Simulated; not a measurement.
# C₈H₄Si: single points with varied inputs, part 2 of 2

Gaussian basis; the settings change from run to run.

### Step 9. RPA/def2-SVPD

Set apart from the defaults: a point charge of 0.50 e beside it.

Input file in.yaml:

```yaml
crystal:
  periodic: [false, false, false]
  atoms:
    - {symbol: C, position_ang: [2.581835, -1.536046, 0.359050]}
    - {symbol: C, position_ang: [1.553255, -0.924890, 0.215745]}
    - {symbol: Si, position_ang: [0.003348, -0.002856, 0.000930]}
    - {symbol: C, position_ang: [-0.700933, -0.373313, -1.631625]}
    - {symbol: C, position_ang: [-1.172289, -0.619106, -2.713029]}
    - {symbol: C, position_ang: [0.336258, 1.778100, 0.126865]}
    - {symbol: C, position_ang: [0.556546, 2.959819, 0.210754]}
    - {symbol: C, position_ang: [-1.176033, -0.491234, 1.292840]}
    - {symbol: C, position_ang: [-1.960877, -0.815212, 2.147874]}
    - {symbol: H, position_ang: [3.491803, -2.076740, 0.485841]}
    - {symbol: H, position_ang: [-1.588976, -0.836602, -3.669864]}
    - {symbol: H, position_ang: [0.751520, 4.005258, 0.284971]}
    - {symbol: H, position_ang: [-2.655059, -1.101878, 2.904444]}
basis:
  gaussian: {orbitals: def2-SVPD, point_charges: [{charge: 0.50, position_ang: [7.048, 0.527, 0.889]}]}
hamiltonian: {xc: {name: HSE06}}
correlation: {method: rpa}
```

On the command line:

```
$ dft run in.yaml --threads 2 --pin off --events-out ev --progress --plain --max-ram 22528MiB --backend cpu
```

The program printed (excerpt; [...] marks lines left out):

```text
Functional definition: HSE06
  name "HSE06"
  cite "Heyd, Scuseria & Ernzerhof, J. Chem. Phys. 118, 8207 (2003) doi:10.1063/1.1564060"
  cite "Krukau, Vydrov, Izmaylov & Scuseria, J. Chem. Phys. 125, 224106 (2006) doi:10.1063/1.2404663"
  cite "Heyd & Scuseria, J. Chem. Phys. 120, 7274 (2004) doi:10.1063/1.1668634"
  cite "Ernzerhof & Perdew, J. Chem. Phys. 109, 3313 (1998) doi:10.1063/1.476928"
  cite "Perdew, Burke & Ernzerhof, Phys. Rev. Lett. 77, 3865 (1996) doi:10.1103/PhysRevLett.77.3865"
  parent pbe
[...]
  # The whole range is PBE's own exchange, as in plane waves. The composition of these papers is wPBEh.
[...]
2178 factors; integrals over basis functions are off by at most 8.1e-4 eV
197 factors; integrals over basis functions are off by at most 4.3e-7 eV
[...]
mean field -16208.95603950 eV, -595.6681476267 hartree, gradient 8.7e-6 eV, S^2 0.000000; 0 other end points of the search recorded, 0 dependent functions left out
13 core orbitals not correlated: weight in the atoms' cores, before any rotation towards them, 1.000 or more for the frozen orbitals, at most 0.000 for the correlated occupied ones
reference -16153.95424793 eV, -593.6468690680 hartree; 20, 20 occupied and 183, 183 virtual orbitals, 2178 factors
Total energy: -16197.53467285 eV, -595.2484201437 hartree
```

Run time: 22 s. Hardware: 2 threads of AMD EPYC 7R13, shared host; peak memory 0.88 GiB.

### Step 10. B3LYP/def2-TZVPD

Options: coordinates scaled by 0.92, D4 dispersion.

Input file in.yaml:

```yaml
crystal:
  periodic: [false, false, false]
  atoms:
    - {symbol: C, position_ang: [2.375288, -1.413162, 0.330326]}
    - {symbol: C, position_ang: [1.428994, -0.850899, 0.198485]}
    - {symbol: Si, position_ang: [0.003080, -0.002628, 0.000856]}
    - {symbol: C, position_ang: [-0.644858, -0.343448, -1.501095]}
    - {symbol: C, position_ang: [-1.078506, -0.569578, -2.495987]}
    - {symbol: C, position_ang: [0.309357, 1.635852, 0.116716]}
    - {symbol: C, position_ang: [0.512022, 2.723033, 0.193894]}
    - {symbol: C, position_ang: [-1.081950, -0.451935, 1.189413]}
    - {symbol: C, position_ang: [-1.804007, -0.749995, 1.976044]}
    - {symbol: H, position_ang: [3.212459, -1.910601, 0.446974]}
    - {symbol: H, position_ang: [-1.461858, -0.769673, -3.376275]}
    - {symbol: H, position_ang: [0.691399, 3.684837, 0.262174]}
    - {symbol: H, position_ang: [-2.442654, -1.013727, 2.672089]}
basis:
  gaussian: {orbitals: def2-TZVPD}
hamiltonian: {xc: {name: B3LYP}, dispersion: d4}
output: {forces: true}
```

On the command line:

```
$ dft run in.yaml --threads 2 --pin off --events-out ev --progress --plain --max-ram 22528MiB --backend cuda --devices 0, --max-vram 18GiB
```

The program printed (excerpt; [...] marks lines left out):

```text
Functional definition: B3LYP
  name "B3LYP"
  cite "Stephens, Devlin, Chabalowski & Frisch, J. Phys. Chem. 98, 11623 (1994) doi:10.1021/j100096a001"
  cite "Becke, Phys. Rev. A 38, 3098 (1988) doi:10.1103/PhysRevA.38.3098"
  cite "Lee, Yang & Parr, Phys. Rev. B 37, 785 (1988) doi:10.1103/PhysRevB.37.785"
  cite "Vosko, Wilk & Nusair, Can. J. Phys. 58, 1200 (1980) doi:10.1139/p80-159"
[...]
1885 factors; their error is unknown
[...]
mean field -16231.79958920 eV, -596.5076325941 hartree, gradient 5.6e-5 eV, S^2 0.000000; 0 other end points of the search recorded, 0 dependent functions left out
[...]
reference -16231.79992779 eV, -596.5076450370 hartree; 33, 33 occupied and 342, 342 virtual orbitals, 1885 factors
Total energy: -16232.48951081 eV, -596.5329867458 hartree
Atom 0 at     2.375288    -1.413162     0.330326 Å, force     7.853995    -4.667300     1.093600 eV/Å
[...]
Atom 3 at    -0.644858    -0.343448    -1.501095 Å, force     3.190670     1.658758     7.292902 eV/Å
Atom 4 at    -1.078506    -0.569578    -2.495987 Å, force    -3.595597    -1.876803    -8.258829 eV/Å
Atom 5 at     0.309357     1.635852     0.116716 Å, force    -1.485518    -7.974588    -0.566956 eV/Å
Atom 6 at     0.512022     2.723033     0.193894 Å, force     1.682618     9.023524     0.640289 eV/Å
Atom 7 at    -1.081950    -0.451935     1.189413 Å, force     5.301953     2.186293    -5.764491 eV/Å
Atom 8 at    -1.804007    -0.749995     1.976044 Å, force    -5.990827    -2.473853     6.530671 eV/Å
Atom 9 at     3.212459    -1.910601     0.446974 Å, force     3.515788    -2.089119     0.489733 eV/Å
Atom 10 at    -1.461858    -0.769673    -3.376275 Å, force    -1.610034    -0.840258    -3.696991 eV/Å
Atom 11 at     0.691399     3.684837     0.262174 Å, force     0.753247     4.039309     0.286700 eV/Å
Atom 12 at    -2.442654    -1.013727     2.672089 Å, force    -2.682151    -1.107528     2.923271 eV/Å
Dipole moment:    -0.001492     0.000150     0.000178 e Å
```

Run time: 4.5 s. Hardware: 1 × H100 (card shared with other runs) with 2 threads of AMD EPYC 7R13, shared host; peak host memory 0.98 GiB.

Largest force 9.201 eV/Å, dipole 0.01 D.

### Step 11. The runs in one table

```
             level  charge  multiplicity               geometry  functions  energy (eV)     time
 CAM-B3LYP/cc-pVTZ       0             3                relaxed        330   -16225.699     45 s
   PBE0-DH/pcseg-2      -1             2                relaxed        330   -16219.793     30 s
B3LYP5/aug-cc-pVDZ       0             1                 shaken        247   -16223.146     14 s
    revPBE/pcseg-2       0             1   shaken, point charge        330   -16230.527      4 s
  RPBE/aug-pcseg-2       0             1                 shaken        510   -16233.131    4.2 s
 B3LYP/aug-cc-pVTZ       1             2                relaxed        510   -16226.362     42 s
 wB97M-V/def2-TZVP       1             2                relaxed        309   -16221.693  2.7 min
     RPA/def2-SVPD       0             1  relaxed, point charge        216   -16197.535     22 s
  B3LYP/def2-TZVPD       0             1                 scaled        375   -16232.490    4.5 s
```

### Step 12. Results

What follows sums up all 2 parts.

```
quantity                       value
    runs                           9
quickest         revPBE/pcseg-2, 4 s
 slowest  wB97M-V/def2-TZVP, 2.7 min
```

**Reading.** The runs differ in state or geometry as well as level, so their energies can't be set against each other. Run time spans a factor of 41, from revPBE/pcseg-2 to wB97M-V/def2-TZVP. The jobs differ in tasks and options as well as level.
